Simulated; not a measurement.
# KCl: response to strain

Aim: deform KCl (equal xx and yy strain of +2 %) and compute stress, forces and field gradients with LAPW, PAW and all-electron datasets made for the crystal.

Program: an electronic-structure code. Level of theory: DFT PBEsol, scalar-relativistic. These are calculated values, not measurements.

### Step 1. The starting structure

It takes space group Fm-3m (No. 225, cubic). Conventional cell: a = 6.312 Å, b = 6.312 Å, c = 6.312 Å, α = 90.00°, β = 90.00°, γ = 90.00°. K (site symmetry m-3m) is surrounded by 6 Cl at 3.16 Å. Cl (site symmetry m-3m) has 6 K at 3.16 Å as nearest neighbours.

As a file:

```xyz
2
Lattice="0.0000 3.1561 3.1561 3.1561 0.0000 3.1561 3.1561 3.1561 0.0000" Properties=species:S:1:pos:R:3 pbc="T T T"
K     0.0000    0.0000    0.0000
Cl    3.1561    3.1561    3.1561
```

Atoms are numbered in the order of the input: K1, Cl2.

### Step 2. The deformed structure

Space group Fm-3m before, I4/mmm after.

### Step 3. All-electron LAPW

Contents of input.yaml:

```yaml
crystal:
  lattice:
    - [0.0, 3.219222, 3.1561]
    - [3.219222, 0.0, 3.1561]
    - [3.219222, 3.219222, 0.0]
  atoms:
    - { symbol: K, position: [0.0, 0.0, 0.0] }
    - { symbol: Cl, position: [0.5, 0.5, 0.5] }
kpoints:
  mp_grid: { grid: [7, 7, 7] }
  band_path:
    path:
      - [0.0, 0.0, 0.0]
      - [0.0, 0.5, 0.5]
      - [0.25, 0.75, 0.5]
      - [0.0, 0.5, 0.0]
      - [0.0, 0.0, 0.0]
      - [0.5, 0.5, 0.0]
      - [0.38005, 0.61995, 0.0]
      - [-0.38005, 0.38005, 0.0]
      - [0.0, 0.0, 0.0]
    npoints: 5
scf:
  occupations: { method: fermi_dirac, width: 0.03 }
hamiltonian:
  xc: pbesol
  pseudopotentials: { kind: all_electron, lapw: { basis_error: 0.0005 } }
output:
  forces: true
  stress: true
  eigenvalues: true
```

Run with:

```bash
$ dft run input.yaml --threads 1 --pin off --max-ram 3072MiB --backend cpu --events-out ev --progress --plain --runs-dir out
```

Standard output:

```text
LAPW: plane waves up to 6.278 Å⁻¹, error target 5.0e-4 eV per atom; small_component_spin mean_spin; Cl in spheres of 1.552 Å, 15 of its electrons in bands, Dirac shells []; K in spheres of 1.604 Å, 9 of its electrons in bands, Dirac shells []
Engine: dft
Pseudopotentials: kind: all_electron
Pseudopotential: K, LAPW, valence charge 9, Koelling and Harmon's equation, gaussian nucleus
Pseudopotential: Cl, LAPW, valence charge 15, Koelling and Harmon's equation, gaussian nucleus
Functional definition: PBEsol
  exchange = pbesol_x
  correlation = pbesol_c
Crystal: 2 atoms, lattice volume = 65.416 Å³
Basis set: ecut = 150.16191003094875 eV, 275 PW (Γ), exchange–correlation at level 2
Bands: 16, of which v1, the nominal top of the filled ones, is band 12 counted from 1 (11 counted from 0)
Symmetry: 16 space group operations
Space group: I4/mmm (ITA 139), of the structure as read, at distance tolerance 4.0e-5 Å
k-points: 40 of 343
Non-local potential: K, projectors of the file, none
Non-local potential: Cl, projectors of the file, none
Initial density: superposition of atomic densities (chi_scale 0.1, normalization cell, long waves kept (reshape's long-wave potential 0.00 eV rms))
Initial wavefunctions: plane waves of lowest kinetic energy (no species holds an atomic orbital)
Functional: x = pbesol(κ = 0.804, μ = 0.12345679012345678), c = pbesol(β = 0.046)
iter 1 solved again at ethr=1.98e-3 eV; its pass at ethr=1.00e-1 eV (dr2=4.75e-1 eV) is discarded
SCF iter   1: F=—  HF=-28906.379971 eV  |F-HF|=—  |Δ(HF+E_count)|=         —  Δρ=1.72e-2  dr2=4.74e-1  ethr=1.98e-3  ⟨swp⟩=2.0  Hψ=4266  notcnv=0
preconditioner: auto → none  [insulator: Δε(μ)=5.592 eV  Ē_g=15.183 eV  σ=0.030 eV  W_gap=1.00  n_scr=14 (ndim 8)  ℏωp=17.2 eV  f_vac=0.000  D(μ)=0.00/eV (n_scr^D=0)  ε∞_Penn≈2.3]
iter 2 solved again at ethr=7.18e-5 eV; its pass at ethr=1.98e-3 eV (dr2=1.72e-2 eV) is discarded
SCF iter   2: F=—  HF=-28906.108390 eV  |F-HF|=—  |Δ(HF+E_count)|=   2.72e-1  Δρ=3.52e-3  dr2=1.72e-2  ethr=7.18e-5  ⟨swp⟩=2.0  Hψ=3576  notcnv=0
SCF iter   3: F=—  HF=-28906.107699 eV  |F-HF|=—  |Δ(HF+E_count)|=         —  Δρ=2.64e-3  dr2=1.10e-2  ethr=7.17e-5  ⟨swp⟩=2.8  Hψ=2164  notcnv=0
the basis was enlarged: its passes take 30.7 KiB over the memory plan, 1 of 1 planned eigensolver slots
SCF iter   4: F=—  HF=-28906.113436 eV  |F-HF|=—  |Δ(HF+E_count)|=   5.74e-3  Δρ=9.71e-4  dr2=1.48e-3  ethr=4.60e-5  ⟨swp⟩=2.8  Hψ=2163  notcnv=0
SCF iter   5: F=—  HF=-28906.114580 eV  |F-HF|=—  |Δ(HF+E_count)|=   1.14e-3  Δρ=2.02e-4  dr2=6.28e-5  ethr=6.18e-6  ⟨swp⟩=2.9  Hψ=2164  notcnv=0
SCF iter   6: F=—  HF=-28906.114644 eV  |F-HF|=—  |Δ(HF+E_count)|=   6.37e-5  Δρ=1.70e-5  dr2=4.52e-7  ethr=2.61e-7  ⟨swp⟩=3.0  Hψ=2041  notcnv=0
SCF iter   7: F=-28906.114644 eV  HF=-28906.114644 eV  |F-HF|=1.39e-8  |Δ(HF+E_count)|=   4.49e-7  Δρ=1.43e-6  dr2=2.49e-9  ethr=1.88e-9  ⟨swp⟩=3.0  Hψ=2070  notcnv=0
SCF 1 converged in 7 iterations: F = -28906.114644 eV  dr2 = 2.49e-9
NSCF: frozen V_eff on 41 k-points
SCF converged after 7 iterations
Free energy (F): -28906.114644 eV
Harris-Foulkes:  -28906.114644 eV  (|F-HF|=1.39e-8)
Internal energy: -28906.114644 eV  (E = F + TS)
E sigma→0 (E₀):  -28906.114644 eV
Fermi energy:    3.364640 eV
--- Per-component energies (eV) ---
  E_band       = -1700.101492
  E_kinetic    = 29077.249989
  E_xc         = -1636.813537
  E_electrostatic = -56346.551097  (all electrons and nuclei)
  E_smearing   = -0.000000  (= −TS)
  E_closure    = 0.000000  (closes the sum)
  E_atoms      = -28899.147947  (free atoms, spherical and without spin; not in F)
  Σ components = -28906.114644   (vs F -28906.114644, Δ=0.00e0)
  Basis errors (estimates in eV, not in F): energy 2.5e-4 per atom: plane waves 2.2e-4 (1.1e-4 summed), levels above the bands 1.4e-97, relativity 2.1e-8, radial functions 2.3e-5, core shells 4.3e-7; eigenvalues (radial functions only) 3.5e-6; not estimated: angular momenta, meshes, grids; target (lapw.basis_error) 5.0e-4; muffin-tin radii Cl 1.552 Å, K 1.604 Å
--- Forces (eV/Å), atoms counted from 1 ---
  atom   1  K     -0.00000000     0.00000000    -0.00000000
  atom   2  Cl     0.00000000     0.00000000     0.00000000
  max |Σ_I F_I| component: 2.76e-30 eV/Å
--- Stress (GPa, compression-positive) ---
       -1.261728       0.000000       0.000000
        0.000000      -1.261728       0.000000
        0.000000       0.000000      -0.768375
  P = ⅓ Tr σ = -1.0973 GPa (-10.973 kbar)
--- Band table (eV; the first three rows and the last of 40) ---
  k-point 0: bands = ["-241.7655", "-180.9742", "-180.9742", "-180.9733", "-26.2675", "-11.1424", "-9.7938", "-9.7938", "-9.7931", "0.8916", "0.8916", "0.9002", "5.7709", "9.1089", "9.1089", "9.2337"]
  k-point 1: bands = ["-241.7655", "-180.9742", "-180.9742", "-180.9733", "-26.2659", "-11.1773", "-9.7959", "-9.7946", "-9.7496", "0.6650", "0.8333", "0.8376", "6.2344", "8.9869", "9.3545", "9.4352"]
  k-point 2: bands = ["-241.7655", "-180.9742", "-180.9742", "-180.9733", "-26.2623", "-11.2490", "-9.8006", "-9.7972", "-9.6575", "0.2311", "0.7078", "0.7091", "7.2633", "8.8918", "10.0379", "10.1002"]
  k-point 39: bands = ["-241.7655", "-180.9742", "-180.9742", "-180.9733", "-26.2560", "-11.0816", "-9.9089", "-9.8395", "-9.8100", "0.3036", "0.5490", "0.6432", "7.5629", "9.2434", "10.1974", "11.0417"]
```

It took 3.7 s on 1 thread of Intel Xeon 6975P-C (Granite Rapids), shared host; peak memory 0.3 GiB.

Result: pressure -1.10 GPa; gap 4.87 eV, direct at Γ.

### Step 4. Frozen-core PAW

Contents of input.yaml:

```yaml
crystal:
  lattice:
    - [0.0, 3.219222, 3.1561]
    - [3.219222, 0.0, 3.1561]
    - [3.219222, 3.219222, 0.0]
  atoms:
    - { symbol: K, position: [0.0, 0.0, 0.0] }
    - { symbol: Cl, position: [0.5, 0.5, 0.5] }
kpoints:
  mp_grid: { grid: [7, 7, 7] }
scf:
  occupations: { method: fermi_dirac, width: 0.03 }
hamiltonian:
  xc: pbesol
  pseudopotentials: { kind: paw }
output:
  forces: true
  stress: true
  eigenvalues: true
  efg: { contact_densities: true }
  write_density: true
  write_potential: true
  elf: true
  volumetric_format: npy
```

Run with:

```bash
$ dft run input.yaml --threads 1 --pin off --max-ram 3072MiB --backend cpu --events-out ev --progress --plain --runs-dir out
```

Standard output:

```text
[... 1 set-up line as earlier in the session ...]
Pseudopotentials: kind: paw
Pseudopotential: K, paw, valence charge 9, recommended cutoff 420 eV (normal)
Pseudopotential: Cl, paw, valence charge 7, recommended cutoff 420 eV (normal)
[... 3 set-up lines as earlier in the session ...]
Crystal: 2 atoms, lattice volume = 65.416 Å³
Basis set: ecut = 420 eV, 1259 PW (Γ), exchange–correlation on 64×64×64 points (8 copies of the dense FFT grid, shifted against one another)
Bands: 12, of which v1, the nominal top of the filled ones, is band 8 counted from 1 (7 counted from 0)
[... 2 set-up lines as earlier in the session ...]
k-points: 40 of 343
Non-local potential: K, projectors of the file, l = 0: 3, l = 1: 2, l = 2: 2
Non-local potential: Cl, projectors of the file, l = 0: 2, l = 1: 2, l = 2: 2
PAW form: soft (Blöchl's): semilocal exchange-correlation on the pseudo side does not see the compensation charge
PAW frozen core: K, regenerated for the run's functional, and the local potential with it (the file was generated under x = pbe(κ = 0.804, μ = 0.2195149727645171), c = pbe(β = 0.06672455060314922))
PAW frozen core: Cl, regenerated for the run's functional, and the local potential with it (the file was generated under x = pbe(κ = 0.804, μ = 0.2195149727645171), c = pbe(β = 0.06672455060314922))
PAW one-centre angular grid: K, 110 points (default); XC on 64 Gauss nodes
PAW one-centre angular grid: Cl, 110 points (default); XC on 64 Gauss nodes
Initial density: superposition of atomic densities (neutral atoms: chi_scale 0, normalization atom), corrected by the library's trained network
Initial wavefunctions: pseudopotential atomic-orbital guess
[... 1 set-up line as earlier in the session ...]
SCF iter   1: F=—  HF=-2580.725856 eV  |F-HF|=—  |Δ(HF+E_count)|=         —  Δρ=2.99e-3  dr2=7.78e-3  ethr=1.77e-3  ⟨swp⟩=6.3  Hψ=3032  notcnv=0
preconditioner: auto → none  [insulator: Δε(μ)=4.803 eV  Ē_g=14.996 eV  σ=0.030 eV  W_gap=1.00  n_scr=14 (ndim 8)  ℏωp=17.2 eV  f_vac=0.101  D(μ)=0.00/eV (n_scr^D=0)  ε∞_Penn≈2.3]
SCF iter   2: F=—  HF=-2580.722856 eV  |F-HF|=—  |Δ(HF+E_count)|=   3.00e-3  Δρ=9.13e-4  dr2=2.40e-4  ethr=4.86e-5  ⟨swp⟩=2.8  Hψ=1208  notcnv=0
SCF iter   3: F=—  HF=-2580.722811 eV  |F-HF|=—  |Δ(HF+E_count)|=   4.54e-5  Δρ=3.77e-4  dr2=4.12e-5  ethr=1.50e-6  ⟨swp⟩=2.0  Hψ=759  notcnv=0
SCF iter   4: F=—  HF=-2580.722808 eV  |F-HF|=—  |Δ(HF+E_count)|=   3.30e-6  Δρ=5.81e-5  dr2=1.02e-6  ethr=2.57e-7  ⟨swp⟩=2.0  Hψ=749  notcnv=0
iter 5 did not close the SCF: its close was put off for the readings that it lacked (scf_convergence_deferred on its scf_iter line)
SCF iter   5: F=-2580.722808 eV  HF=-2580.722808 eV  |F-HF|=1.21e-8  |Δ(HF+E_count)|=   2.60e-8  Δρ=4.83e-6  dr2=6.93e-9  ethr=6.40e-9  ⟨swp⟩=3.0  Hψ=800  notcnv=0
SCF iter   6: F=-2580.722808 eV  HF=-2580.722808 eV  |F-HF|=1.76e-10  |Δ(HF+E_count)|=   1.42e-8  Δρ=6.75e-7  dr2=2.71e-10  ethr=4.33e-11  ⟨swp⟩=5.0  Hψ=2458  notcnv=0
SCF 1 converged in 6 iterations: F = -2580.722808 eV  dr2 = 2.71e-10
SCF converged after 6 iterations
Free energy (F): -2580.722808 eV
Harris-Foulkes:  -2580.722808 eV  (|F-HF|=1.76e-10)
Internal energy: -2580.722808 eV  (E = F + TS)
E sigma→0 (E₀):  -2580.722808 eV
Fermi energy:    2.945367 eV
--- Per-component energies (eV) ---
  E_band       = -137.442675
  E_kinetic    = 414.657209
  E_local      = -856.026465  (includes V_loc(G=0)·N_el)
  E_nonlocal   = 42.336766
  E_hartree    = 286.782335
  E_xc         = -239.689236
  E_vxc        = -285.320103  (∫ρ·V_xc dr)
  E_paw        = -1403.586194  (= ΣΔE_a)
  E_vpaw       = -26.654796  (= ΣTr[D̂ρ^β])
  E_aug_tail   = 0.000089  (compensation charges beyond the density's cutoff)
  E_ewald      = -825.383629
  E_core_change = 0.186317  (= ΣΔE_core)
  E_smearing   = -0.000000  (= −TS)
  E_closure    = 0.000000  (closes the sum)
  Σ components = -2580.722808   (vs F -2580.722808, Δ=0.00e0)
--- Forces (eV/Å), atoms counted from 1 ---
  atom   1  K     -0.00000000     0.00000000    -0.00000000
  atom   2  Cl     0.00000000     0.00000000     0.00000000
  max |Σ_I F_I| component: 9.47e-30 eV/Å
--- Stress (GPa, compression-positive) ---
       -1.260670       0.000000       0.000000
        0.000000      -1.260670       0.000000
        0.000000       0.000000      -0.767293
  P = ⅓ Tr σ = -1.0962 GPa (-10.962 kbar)
--- PAW observables at the nuclei: V_zz in 10²¹ V/m², potentials from the cell's mean, atoms counted from 1 ---
  atom   1  K  V_zz =    -0.334458   η = 0.0000   by run symmetry: allowed
            electrostatic potential = -2061.891838 V   contact ρ = 34665.280009 e/Å³
  atom   2  Cl V_zz =    -0.145056   η = 0.0000   by run symmetry: allowed
            electrostatic potential = -1772.342934 V   contact ρ = 24016.026873 e/Å³
--- Band table (eV; the first three rows and the last of 40) ---
  k-point 0: bands = ["-26.6864", "-11.5629", "-10.2142", "-10.2142", "-10.2134", "0.4724", "0.4724", "0.4811", "5.3515", "8.6901", "8.6901", "8.8148"]
  k-point 1: bands = ["-26.6848", "-11.5978", "-10.2163", "-10.2149", "-10.1700", "0.2458", "0.4141", "0.4184", "5.8151", "8.5680", "8.9357", "9.0164"]
  k-point 2: bands = ["-26.6812", "-11.6694", "-10.2210", "-10.2175", "-10.0779", "-0.1881", "0.2887", "0.2899", "6.8440", "8.4727", "9.6190", "9.6814"]
  k-point 39: bands = ["-26.6749", "-11.5021", "-10.3292", "-10.2598", "-10.2304", "-0.1156", "0.1298", "0.2241", "7.1437", "8.8244", "9.7782", "10.6228"]
```

Run time: 1.9 s. Hardware: 1 thread of Intel Xeon 6975P-C (Granite Rapids), shared host; peak memory 0.41 GiB.

This run gives: pressure -1.10 GPa; gap on the k mesh 4.87 eV (an odd mesh misses the zone boundary); Vzz K1 -0.33 (η = 0.00), Cl2 -0.15 (η = 0.00) (10²¹ V/m²).

The fields are shown in the conventional cell of this run's space group, carried over from its grid by interpolation.

Density in a lattice plane of the grid's cell (edges 4.55 and 6.31 Å, at 0.000 of the third edge), which holds K and Cl.

Ten even steps from ' ' (0.01 e/Å³) to '@' (4.12 e/Å³):
```
@@%%++::                      ::++%%
++==::..                      ..::==
....                              ..
                                    
                                    
                                    
......                          ....
----::..                      ..::--
::----::..                  ..::----
  ..==::..                  ..::==..
::----::..                  ..::----
----::..                      ..::--
......                          ....
                                    
                                    
                                    
....                              ..
++==::..                      ..::==
@@%%++::                      ::++%%
@@@@##--..                  ..--##@@
```
Columns run along the first of these edges and rows up along the second, over one cell in 18 and 20 even steps from the bottom left corner. Atoms in the plane (fractional): K at (0.00, 0.00), Cl at (0.00, 0.50).

ELF in the same plane.

Ten even steps from ' ' (0.00) to '@' (0.87):
```
%%@@@@@@##::              ::##@@@@@@
@@@@@@%%++..              ..++%%@@@@
%%##**==..                  ..==**##
....                              ..
                                    
####**++==::..          ..::==++**##
@@@@@@%%##++--          --++##%%@@@@
@@@@@@@@%%##==..      ..==##%%@@@@@@
**##@@@@@@%%++::      ::++%%@@@@@@##
..++%%@@@@%%**::      ::**%%@@@@%%++
**##@@@@@@%%++::      ::++%%@@@@@@##
@@@@@@@@%%##==..      ..==##%%@@@@@@
@@@@@@%%##++--          --++##%%@@@@
####**++==::..          ..::==++**##
                                    
....                              ..
%%##**==..                  ..==**##
@@@@@@%%++..              ..++%%@@@@
%%@@@@@@##::              ::##@@@@@@
++##@@@@%%--              --%%@@@@##
```
Columns run along the first of these edges and rows up along the second, over one cell in 18 and 20 even steps from the bottom left corner. Atoms in the plane (fractional): K at (0.00, 0.00), Cl at (0.00, 0.50).

Both are smooth fields of the valence electrons: close to the nuclei they are not physical.

Outside the cores ELF peaks at 0.87 in the shell around Cl, 0.8 Å from Cl.

[end of part 1 of 2]
